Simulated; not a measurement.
Runs of the program on Si2Ru. It takes space group Fm-3m (No. 225, cubic). Conventional cell: a = 5.683 Å, b = 5.683 Å, c = 5.683 Å, α = 90.00°, β = 90.00°, γ = 90.00°. Around Ru (site symmetry m-3m) lie 8 Si at 2.46 Å. Si (site symmetry -43m) has 4 Ru at 2.46 Å as nearest neighbours. The cell comes from a database or a generator and needn't be the stable form of this composition.

```tsv
task	level	spin	cell	k mesh	points for each segment of the path	atoms under strain	gap on the mesh (eV)	pressure (GPa)
band structure	PBE	off	as given	8 × 8 × 8	14	-	none	(a)
band structure	LDA	SOC, no magnetisation	as given	6 × 6 × 6	14	-	none	-7.6
band structure	PBEsol	off	as given	8 × 8 × 8	14	-	none	-5.0
elastic constants	PBE	off	as given	6 × 6 × 6	-	relaxed	none	-0.3
relaxation of cell and atoms	PBE	off	relaxed	8 × 8 × 8	-	-	none	0.0
```

Alike in all rows: potentials or basis built-in PAW; cutoff (eV) 420; smearing fermi-dirac 0.05 eV.

Question: Fill in the values left out.

Answer: (a) -0.6.

Caveats: the PAW data sets come from PBE, with cores solved anew for the run's functional, which leaves a small shift of forces and pressure (some runs); the elastic tensor has a negative eigenvalue, so either the cell is unstable as it stands or the mesh is too thin (some runs); the plane-wave basis is chosen anew once the cell has moved, so the energies of steps on either side of that aren't comparable (some runs).

A k mesh can miss the band edges, and rows without SOC leave out spin-orbit coupling on Ru.

A gap of «none» marks a metal or a gap under the smearing width.

Wall-clock times with 3 atoms in the input: PBE band structure, 1.8 s; PBEsol band structure, 2.1 s; PBE cell relaxation, 2.2 s; PBE elastic-constant run, 8.5 s; LDA band structure with spin-orbit coupling, 24 s. They ran on 2 threads of Arm Neoverse V2. Launch command: `dft run input.yaml --threads 2 --pin off --max-ram 5632MiB --backend cpu --events-out ev --progress --plain --runs-dir out`. This isn't a like-for-like benchmark. The hosts were shared, so the times are rough. The program was a development build.
